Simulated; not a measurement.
# Ni3Ge: altered inputs and their outcomes, part 2 of 3

The task, for Ni3Ge: alter the input in ways that users do by mistake, and trace each outcome to its cause.

DFT PBE, scalar-relativistic, plane waves, PAW.

The input of step 2, to which the differences refer:

```yaml
crystal:
  lattice:
    - [3.5303341067, 0.0, 0.0]
    - [0.0, 3.5303341067, 0.0]
    - [0.0, 0.0, 3.5303341067]
  atoms:
    - { symbol: Ni, position: [0.5, 0.0, 0.5] }
    - { symbol: Ni, position: [0.0, 0.5, 0.5] }
    - { symbol: Ni, position: [0.5, 0.5, 0.0] }
    - { symbol: Ge, position: [0.0, 0.0, 0.0] }
basis:
  ecutwfc: 420
kpoints:
  mp_grid: { grid: [12, 12, 12] }
hamiltonian:
  xc: pbe
scf:
  occupations: { method: gaussian, width: 0.1 }
output:
  forces: true
  stress: true
  eigenvalues: true
  populations: true
```

## (4) The cure for trial 1

Contents of input.yaml:

```yaml
crystal:
  lattice:
    - [3.5303341067, 0.0, 0.0]
    - [0.0, 3.5303341067, 0.0]
    - [0.0, 0.0, 3.5303341067]
  atoms:
    - { symbol: Ni, position: [0.4589541945, -0.0432188201, 0.4304170039] }
    - { symbol: Ni, position: [-0.0117071451, 0.4660318714, 0.4987476222] }
    - { symbol: Ni, position: [0.5158453185, 0.4888834483, 0.0029241634] }
    - { symbol: Ge, position: [0.0067507498, -0.0026238645, -0.0149317793] }
basis:
  ecutwfc: 420
kpoints:
  mp_grid: { grid: [6, 6, 6] }
hamiltonian:
  xc: pbe
scf:
  occupations: { method: gaussian, width: 0.1 }
output:
  forces: true
  stress: true
  eigenvalues: true
relax:
  adjacent_minimum: "off"
  f_tol: 0.005
  max_steps: 100
  cell: { stress_tol: 0.05 }
```

On the command line:

```console
> dft run input.yaml --threads 1 --pin off --max-ram 2560MiB --backend cpu --events-out ev --progress --plain --runs-dir out
```

What it wrote:

```text
Warning: RAYON_NUM_THREADS=1 ignored (pool sized by the plan → 1); use --threads N
Engine: dft, x86_64-unknown-linux-gnu
Pseudopotentials: kind: paw
Pseudopotential: Ni, paw, valence charge 18, recommended cutoff 420 eV (normal), Ni.paw
Pseudopotential: Ge, paw, valence charge 14, recommended cutoff 420 eV (normal), Ge.paw
Functional definition: PBE
  parameter kappa = 0.804
  parameter beta = 0.06672455060314922
  exchange = pbe_x(kappa = kappa, mu = beta*pi^2/3)
  correlation = pbe_c(beta = beta)
Crystal: 4 atoms, lattice volume = 43.999 Å³
Basis set: ecut = 420 eV, 847 PW (Γ), exchange–correlation on 48×48×48 points (8 copies of the dense FFT grid, shifted against one another)
Bands: 41, of which v1, the nominal top of the filled ones, is band 34 counted from 1 (33 counted from 0)
Symmetry: 1 space group operations
Space group: P1 (ITA 1), of the structure as read, at distance tolerance 3.5e-5 Å
k-points: 112 of 216 (time reversal used)
Non-local potential: Ni, projectors of the file, l = 0: 3, l = 1: 2, l = 2: 3, l = 3: 1
Non-local potential: Ge, projectors of the file, l = 0: 2, l = 1: 2, l = 2: 3, l = 3: 1
PAW form: soft (Blöchl's): semilocal exchange-correlation on the pseudo side does not see the compensation charge
PAW one-centre angular grid: Ni, 590 points (default); XC on 64 Gauss nodes
PAW one-centre angular grid: Ge, 590 points (default); XC on 64 Gauss nodes
Initial density: superposition of atomic densities (neutral atoms: chi_scale 0, normalization atom), corrected by the library's trained network
Initial wavefunctions: pseudopotential atomic-orbital guess
Functional: x = pbe(κ = 0.804, μ = 0.2195149727645171), c = pbe(β = 0.06672455060314922)
SCF iter   1: F=—  HF=-21814.802847 eV  |F-HF|=—  |Δ(HF+E_count)|=         —  Δρ=5.73e-3  dr2=9.86e-3  ethr=1.77e-3  ⟨swp⟩=5.8  Hψ=15011  notcnv=0  defer=51
preconditioner: auto → Kerker (q_TF=auto, 2.934 Å⁻¹)  [metal: Δε(μ)=0.014 eV  Ē_g=13.277 eV  σ=0.100 eV  W_gap=0.08  n_scr=18 (ndim 8)  ℏωp=37.1 eV  f_vac=0.000  D(μ)=1.81/eV (n_scr^D=18)]
SCF iter   2: F=—  HF=-21814.801995 eV  |F-HF|=—  |Δ(HF+E_count)|=   8.52e-4  Δρ=2.50e-3  dr2=2.78e-3  ethr=1.45e-5  ⟨swp⟩=2.0  Hψ=9127  notcnv=0  defer=51
SCF iter   3: F=—  HF=-21814.801570 eV  |F-HF|=—  |Δ(HF+E_count)|=   4.26e-4  Δρ=1.12e-3  dr2=8.11e-4  ethr=4.09e-6  ⟨swp⟩=1.4  Hψ=4425  notcnv=0  defer=51
SCF iter   4: F=—  HF=-21814.801419 eV  |F-HF|=—  |Δ(HF+E_count)|=   1.50e-4  Δρ=2.76e-4  dr2=6.36e-5  ethr=1.19e-6  ⟨swp⟩=2.1  Hψ=5152  notcnv=0  defer=51
SCF iter   5: F=—  HF=-21814.801384 eV  |F-HF|=—  |Δ(HF+E_count)|=   3.52e-5  Δρ=1.42e-4  dr2=6.67e-6  ethr=9.35e-8  ⟨swp⟩=2.0  Hψ=6443  notcnv=0  defer=51
SCF iter   6: F=—  HF=-21814.801383 eV  |F-HF|=—  |Δ(HF+E_count)|=   1.42e-6  Δρ=3.71e-5  dr2=3.86e-7  ethr=9.80e-9  ⟨swp⟩=2.0  Hψ=6611  notcnv=0  defer=51
SCF iter   7: F=—  HF=-21814.801382 eV  |F-HF|=—  |Δ(HF+E_count)|=   4.68e-7  Δρ=1.75e-5  dr2=1.17e-7  ethr=1.47e-10  ⟨swp⟩=8.7  Hψ=21764  notcnv=0
SCF iter   8: F=-21814.801382 eV  HF=-21814.801382 eV  |F-HF|=1.44e-8  |Δ(HF+E_count)|=   6.06e-9  Δρ=7.87e-6  dr2=2.06e-8  ethr=1.47e-10  ⟨swp⟩=4.0  Hψ=16423  notcnv=0
SCF 1 converged in 8 iterations: F = -21814.801382 eV  dr2 = 2.06e-8
relax step   1: F+E_penalty+E_count = -21814.80138230 eV  Δ(F+E_penalty+E_count) = +0.000e0 eV  max|allowed force component| = 2.403e0 eV/Å  Δτ_max = 0.0000 Å  P = +14.233 GPa  Ω = 43.999 Å³  (8 SCF iters, dr2 threshold 1.00e-7 eV, accepted)
Crystal: 4 atoms, lattice volume = 45.031 Å³
Basis set: ecut = 420 eV, 895 PW (Γ), exchange–correlation on 48×48×48 points (8 copies of the dense FFT grid, shifted against one another)
Initial density: handed on by an earlier stage of this run
Initial wavefunctions: those handed on with the density
iter 1 solved again at ethr=4.71e-5 eV; its pass at ethr=3.10e-3 eV (dr2=3.20e-2 eV) is discarded
SCF iter   1: F=—  HF=-21815.074836 eV  |F-HF|=—  |Δ(HF+E_count)|=         —  Δρ=8.03e-3  dr2=3.20e-2  ethr=4.71e-5  ⟨swp⟩=1.5  Hψ=23516  notcnv=0
preconditioner: auto → Kerker (q_TF=auto, 2.922 Å⁻¹)  [metal: Δε(μ)=0.019 eV  Ē_g=13.115 eV  σ=0.100 eV  W_gap=0.11  n_scr=18 (ndim 8)  ℏωp=36.7 eV  f_vac=0.000  D(μ)=1.95/eV (n_scr^D=18)]
SCF iter   2: F=—  HF=-21815.068685 eV  |F-HF|=—  |Δ(HF+E_count)|=   6.15e-3  Δρ=4.66e-3  dr2=1.36e-2  ethr=4.70e-5  ⟨swp⟩=1.0  Hψ=4592  notcnv=0
SCF iter   3: F=—  HF=-21815.064179 eV  |F-HF|=—  |Δ(HF+E_count)|=   4.51e-3  Δρ=8.20e-4  dr2=2.58e-4  ethr=2.00e-5  ⟨swp⟩=2.0  Hψ=6803  notcnv=0
SCF iter   4: F=—  HF=-21815.064097 eV  |F-HF|=—  |Δ(HF+E_count)|=   8.15e-5  Δρ=4.16e-4  dr2=5.73e-5  ethr=3.79e-7  ⟨swp⟩=2.0  Hψ=8228  notcnv=0
SCF iter   5: F=—  HF=-21815.064089 eV  |F-HF|=—  |Δ(HF+E_count)|=   7.73e-6  Δρ=1.34e-4  dr2=4.51e-6  ethr=8.42e-8  ⟨swp⟩=2.0  Hψ=5990  notcnv=0
SCF iter   6: F=—  HF=-21815.064089 eV  |F-HF|=—  |Δ(HF+E_count)|=   3.04e-7  Δρ=4.33e-5  dr2=6.63e-7  ethr=6.63e-9  ⟨swp⟩=2.0  Hψ=6352  notcnv=0
SCF iter   7: F=-21815.064089 eV  HF=-21815.064089 eV  |F-HF|=5.97e-8  |Δ(HF+E_count)|=   9.37e-8  Δρ=1.46e-5  dr2=5.57e-8  ethr=5.88e-10  ⟨swp⟩=5.1  Hψ=19456  notcnv=0
SCF 2 converged in 7 iterations: F = -21815.064089 eV  dr2 = 5.57e-8
relax step   2: F+E_penalty+E_count = -21815.06408894 eV  Δ(F+E_penalty+E_count) = -2.627e-1 eV  max|allowed force component| = 1.504e0 eV/Å  Δτ_max = 0.0571 Å  P = +6.355 GPa  Ω = 45.031 Å³  energy of the carried Pulay correction = -4.771e-4 eV  (7 SCF iters, dr2 threshold 4.00e-7 eV, accepted)
Crystal: 4 atoms, lattice volume = 45.809 Å³
iter 1 solved again at ethr=3.41e-4 eV; its pass at ethr=3.10e-3 eV (dr2=2.32e-1 eV) is discarded
SCF iter   1: F=—  HF=-21815.351749 eV  |F-HF|=—  |Δ(HF+E_count)|=         —  Δρ=2.33e-2  dr2=2.31e-1  ethr=3.41e-4  ⟨swp⟩=1.0  Hψ=24715  notcnv=0
preconditioner: auto → Kerker (q_TF=auto, 2.914 Å⁻¹)  [metal: Δε(μ)=0.006 eV  Ē_g=12.988 eV  σ=0.100 eV  W_gap=0.03  n_scr=18 (ndim 8)  ℏωp=36.4 eV  f_vac=0.000  D(μ)=1.78/eV (n_scr^D=18)]
SCF iter   2: F=—  HF=-21815.313634 eV  |F-HF|=—  |Δ(HF+E_count)|=   3.81e-2  Δρ=1.24e-2  dr2=8.33e-2  ethr=3.40e-4  ⟨swp⟩=2.0  Hψ=5320  notcnv=0
SCF iter   3: F=—  HF=-21815.288455 eV  |F-HF|=—  |Δ(HF+E_count)|=   2.52e-2  Δρ=2.57e-3  dr2=3.16e-3  ethr=1.22e-4  ⟨swp⟩=2.0  Hψ=7308  notcnv=0  defer=1
SCF iter   4: F=—  HF=-21815.287739 eV  |F-HF|=—  |Δ(HF+E_count)|=   7.16e-4  Δρ=1.38e-3  dr2=5.38e-4  ethr=4.65e-6  ⟨swp⟩=2.0  Hψ=6451  notcnv=0  defer=1
SCF iter   5: F=—  HF=-21815.287651 eV  |F-HF|=—  |Δ(HF+E_count)|=   8.76e-5  Δρ=3.79e-4  dr2=4.51e-5  ethr=7.91e-7  ⟨swp⟩=2.3  Hψ=7176  notcnv=0  defer=1
SCF iter   6: F=—  HF=-21815.287692 eV  |F-HF|=—  |Δ(HF+E_count)|=   4.05e-5  Δρ=1.28e-4  dr2=5.24e-6  ethr=6.64e-8  ⟨swp⟩=2.1  Hψ=7570  notcnv=0  defer=1
SCF iter   7: F=-21815.287691 eV  HF=-21815.287692 eV  |F-HF|=3.83e-7  |Δ(HF+E_count)|=   6.52e-8  Δρ=3.42e-5  dr2=3.63e-7  ethr=5.88e-10  ⟨swp⟩=4.9  Hψ=23046  notcnv=0
SCF 3 converged in 7 iterations: F = -21815.287691 eV  dr2 = 3.63e-7
relax step   3: F+E_penalty+E_count = -21815.28769150 eV  Δ(F+E_penalty+E_count) = -2.236e-1 eV  max|allowed force component| = 3.700e-2 eV/Å  Δτ_max = 0.1599 Å  P = +0.049 GPa  Ω = 45.809 Å³  energy of the carried Pulay correction = -8.294e-4 eV  (7 SCF iters, dr2 threshold 4.00e-7 eV, accepted)
[... 12 lines left out ...]
relax step   4: F+E_penalty+E_count = -21815.28808721 eV  Δ(F+E_penalty+E_count) = -3.957e-4 eV  max|allowed force component| = 5.365e-4 eV/Å  Δτ_max = 0.0045 Å  P = -0.004 GPa  Ω = 45.820 Å³  energy of the carried Pulay correction = -8.345e-4 eV  (6 SCF iters, dr2 threshold 4.00e-7 eV, accepted)
[... 11 lines left out ...]
relax step   5: F+E_penalty+E_count = -21815.28876424 eV  Δ(F+E_penalty+E_count) = -6.770e-4 eV  max|allowed force component| = 5.209e-4 eV/Å  Δτ_max = 0.0000 Å  P = -0.024 GPa  Ω = 45.820 Å³  stress off target by 5.26e-2 GPa  SCF on the basis re-selected at this cell (its energy is not comparable with the rows above)  (7 SCF iters)
[... 13 lines left out ...]
relax step   6: F+E_penalty+E_count = -21815.28876837 eV  Δ(F+E_penalty+E_count) = -4.136e-6 eV  max|allowed force component| = 1.273e-5 eV/Å  Δτ_max = 0.0001 Å  P = -0.001 GPa  Ω = 45.814 Å³  energy of the carried Pulay correction = +2.245e-6 eV  (6 SCF iters, dr2 threshold 6.92e-9 eV, accepted)
iter 1 solved again at ethr=2.41e-8 eV; its pass at ethr=3.10e-3 eV (dr2=1.64e-5 eV) is discarded
SCF iter   1: F=—  HF=-21815.288717 eV  |F-HF|=—  |Δ(HF+E_count)|=         —  Δρ=1.42e-6  dr2=3.80e-10  ethr=2.41e-8  ⟨swp⟩=3.1  Hψ=28419  notcnv=0
eigensolver tolerance schedule: the retry pair's looser diagonalisation over-reported the residual by 43193.84 of it (diagonalisation noise at 0.51 of the residual, at the tolerance the schedule requests for it); recorded, not acted on — ethr = c·dr2/N_el stays at c = 1.0e-1
SCF iter   2: F=—  HF=-21815.288768 eV  |F-HF|=—  |Δ(HF+E_count)|=   5.18e-5  Δρ=6.35e-7  dr2=5.73e-11  ethr=1.00e-12  ⟨swp⟩=3.1  Hψ=12183  notcnv=0
iter 3 did not close the SCF: its close was put off for the readings that it lacked (scf_convergence_deferred on its scf_iter line)
SCF iter   3: F=-21815.288768 eV  HF=-21815.288768 eV  |F-HF|=1.46e-11  |Δ(HF+E_count)|=  1.46e-11  Δρ=4.27e-7  dr2=2.57e-11  ethr=1.00e-12  ⟨swp⟩=1.0  Hψ=4592  notcnv=0
iter 4 did not close the SCF: its close was put off for the readings that it lacked (scf_convergence_deferred on its scf_iter line)
SCF iter   4: F=-21815.288768 eV  HF=-21815.288768 eV  |F-HF|=7.28e-12  |Δ(HF+E_count)|=  7.28e-12  Δρ=2.49e-7  dr2=9.67e-12  ethr=1.00e-12  ⟨swp⟩=1.0  Hψ=4592  notcnv=0
iter 5 did not close the SCF: its close was put off for the readings that it lacked (scf_convergence_deferred on its scf_iter line)
SCF iter   5: F=-21815.288768 eV  HF=-21815.288768 eV  |F-HF|=1.09e-11  |Δ(HF+E_count)|=  7.28e-12  Δρ=8.36e-8  dr2=1.27e-12  ethr=1.00e-12  ⟨swp⟩=1.0  Hψ=4592  notcnv=0
iter 6 did not close the SCF: its close was put off for the readings that it lacked (scf_convergence_deferred on its scf_iter line)
SCF iter   6: F=-21815.288768 eV  HF=-21815.288768 eV  |F-HF|=3.64e-12  |Δ(HF+E_count)|=  3.64e-12  Δρ=5.52e-8  dr2=5.42e-13  ethr=1.00e-12  ⟨swp⟩=1.0  Hψ=4592  notcnv=0
SCF iter   7: F=-21815.288768 eV  HF=-21815.288768 eV  |F-HF|=7.28e-12  |Δ(HF+E_count)|=    0.00e0  Δρ=2.75e-8  dr2=1.38e-13  ethr=1.00e-12  ⟨swp⟩=2.0  Hψ=10622  notcnv=0
SCF 7 converged in 7 iterations: F = -21815.288768 eV  dr2 = 1.38e-13
relax step   7: F+E_penalty+E_count = -21815.28876837 eV  Δ(F+E_penalty+E_count) = -7.276e-12 eV  max|allowed force component| = 1.278e-5 eV/Å  Δτ_max = 0.0000 Å  P = -0.001 GPa  Ω = 45.814 Å³  stress off target by 1.74e-3 GPa  SCF on the basis re-selected at this cell (its energy is not comparable with the rows above)  (7 SCF iters)
basis re-selected at this cell: Δ(F+E_penalty+E_count) = -7.276e-12 eV, ΔP = -0.000 GPa vs the last step (what re-selecting the basis moved, of the pressure what is left beyond the Pulay correction that the steps carried, after the strain that the cell walked since its last selection, with what the two solves' SCF thresholds leave and, on support functions, any second-order correction that the steps lacked; it is no measure of the basis error at this ecutwfc). This SCF's stress stands 1.74e-3 GPa from its target on what of the cell is left free (relax.cell.stress_tol is 5.00e-2 GPa) and its largest allowed force component is 1.28e-5 eV/Å (relax.f_tol is 5.00e-3 eV/Å): within both
SCF converged after 7 iterations
Free energy (F): -21815.288768 eV
Harris-Foulkes:  -21815.288768 eV  (|F-HF|=7.28e-12)
Internal energy: -21815.279678 eV  (E = F + TS)
E sigma→0 (E₀):  -21815.284223 eV
Entropy (-TS):   -0.009090 eV (-2.273 meV/atom)
Fermi energy:    17.834338 eV
--- Per-component energies (eV) ---
  E_band       = -887.339074
  E_kinetic    = 964.953985
  E_local      = -12405.162527  (includes V_loc(G=0)·N_el)
  E_nonlocal   = 2333.848377
  E_hartree    = 5259.381626
  E_xc         = -331.434086
  E_vxc        = -394.820483  (∫ρ·V_xc dr)
  E_paw        = -6917.959290  (= ΣΔE_a)
  E_vpaw       = -1904.923386  (= ΣTr[D̂ρ^β])
  E_aug_tail   = 0.001690  (compensation charges beyond the density's cutoff)
  E_ewald      = -10718.909453
  E_smearing   = -0.009090  (= −TS)
  E_closure    = -0.000000  (closes the sum)
  Σ components = -21815.288768   (vs F -21815.288768, Δ=0.00e0)
--- Forces (eV/Å), atoms counted from 1 ---
  atom   1  Ni     0.00001281    -0.00000124    -0.00000170
  atom   2  Ni     0.00000542    -0.00000474    -0.00000790
  atom   3  Ni    -0.00001022     0.00000803     0.00000439
  atom   4  Ge    -0.00000789    -0.00000204     0.00000521
  max |Σ_I F_I| component: 1.24e-7 eV/Å
--- Stress (GPa, compression-positive) ---
       -0.000545       0.000054       0.000886
        0.000054      -0.001223       0.000134
        0.000886       0.000134      -0.001071
  P = ⅓ Tr σ = -0.0009 GPa (-0.009 kbar)
--- Band table (eV; the first three rows and the last of 112) ---
  k-point 0: bands = ["-85.2121", "-85.1848", "-85.1848", "-45.6796", "-45.6796", "-45.6796", "-45.6367", "-45.6367", "-45.6367", "-45.4928", "-45.4928", "-45.4928", "-6.8481", "-6.8481", "-6.8356", "-6.8356", "-6.8356", "5.5612", "13.1557", "14.2043", "14.2044", "14.6102", "14.6102", "14.6102", "16.4456", "16.4456", "16.4457", "16.8826", "16.8826", "16.8827", "17.2549", "17.2549", "17.5457", "17.8519", "17.8519", "17.8519", "21.4157", "24.4416", "24.4417", "28.0433", "28.0434"]
  k-point 1: bands = ["-85.2105", "-85.1864", "-85.1848", "-45.6758", "-45.6758", "-45.6746", "-45.6380", "-45.6380", "-45.6370", "-45.4986", "-45.4953", "-45.4953", "-6.8472", "-6.8425", "-6.8358", "-6.8358", "-6.8354", "5.8613", "13.0100", "13.7595", "14.4076", "14.5480", "14.5480", "14.6821", "15.9461", "15.9461", "16.2202", "16.3632", "17.0992", "17.0992", "17.1894", "17.2506", "17.4248", "17.8522", "18.4744", "18.4744", "22.0465", "24.4432", "25.5426", "27.2083", "27.2084"]
  k-point 2: bands = ["-85.2063", "-85.1906", "-85.1848", "-45.6666", "-45.6666", "-45.6634", "-45.6420", "-45.6420", "-45.6377", "-45.5113", "-45.5005", "-45.5005", "-6.8453", "-6.8360", "-6.8360", "-6.8348", "-6.8312", "6.6760", "11.3762", "13.9460", "14.3613", "14.3613", "14.8526", "14.9151", "15.7637", "15.7637", "15.9711", "16.1717", "16.8124", "16.8124", "16.8616", "17.0231", "17.3025", "17.8528", "20.0162", "20.0162", "22.2201", "24.4502", "24.9969", "24.9970", "25.5648"]
  k-point 111: bands = ["-85.1938", "-85.1938", "-85.1938", "-45.7011", "-45.7011", "-45.7011", "-45.6241", "-45.5932", "-45.5932", "-45.5932", "-45.4650", "-45.4649", "-6.8468", "-6.8468", "-6.8468", "-6.8146", "-6.8146", "9.0045", "13.9011", "13.9011", "13.9011", "14.1232", "14.1232", "14.1232", "15.7649", "15.7650", "15.7650", "16.5462", "16.5462", "16.5462", "16.7201", "16.7201", "17.3323", "17.6306", "17.6306", "17.6306", "18.3878", "21.8245", "21.8245", "21.8246", "34.5985"]
--- Relaxed structure (5 steps of the walk, 5 accepted, 2 SCFs on fresh bases) ---
  F+E_penalty+E_count = -21815.28876837 eV   max|allowed force component| = 1.278e-5 eV/Å   (the final SCF, on the basis selected at the relaxed cell)
  cell:  # Å, volume = 45.8142 Å³
    - [3.5782064063809624, -9.343609578456053e-7, -1.5211610162197894e-5]
    - [-9.343609578456053e-7, 3.578225616968194, -2.3034332193309952e-6]
    - [-1.5211610162197894e-5, -2.3034332193309952e-6, 3.5782213092559667]
  atoms:
    - { symbol: Ni, position: [0.4924602912335035, -0.022731842378790574, 0.4792892225060964] }
    - { symbol: Ni, position: [-0.007539466397190261, 0.4772683688958429, 0.4792894571040446] }
    - { symbol: Ni, position: [0.4924611607503761, 0.47726788659917196, -0.02071077247654733] }
    - { symbol: Ge, position: [-0.007538867886689173, -0.022731778016224155, -0.020710896933593508] }
```

Wall time 2.2 min (1 thread of Intel Xeon Platinum 8259CL at 2.50GHz (Skylake/Cascade Lake), shared host); peak memory 0.51 GiB.

Step by step:

```
step  energy from step 1 (eV/cell)  largest force component (eV/Å)  pressure (GPa)  volume (Å³)
   1                        0.0000                          2.4034           14.23        44.00
   2                       -0.2627                          1.5035            6.36        45.03
   3                       -0.4863                          0.0370            0.05        45.81
   4                       -0.4867                          0.0005            0.00        45.82
   5                       -0.4874                          0.0005           -0.02        45.82
   6                       -0.4874                          0.0000            0.00        45.81
   7                       -0.4874                          0.0000            0.00        45.81
```

Step 1 is the start. Steps 5, 7 each repeat the geometry before them on a plane-wave basis chosen anew, so the energy can jump there without any move.

|  | before | after | change |
| --- | --- | --- | --- |
| a (Å) | 3.530 | 3.578 | +1.4 % |
| b (Å) | 3.530 | 3.578 | +1.4 % |
| c (Å) | 3.530 | 3.578 | +1.4 % |
| volume (Å³/atom) | 11.00 | 11.45 | +4.1 % |
| shortest distance (Å) | 2.245 | 2.530 | +12.7 % |
| space group (0.01 Å) | P1 | Pm-3m | changed |

Result: -5453.8211 eV/atom at zero smearing, volume 11.45 Å³/atom and no gap on the mesh.

(Continued in part 3 of 3.)
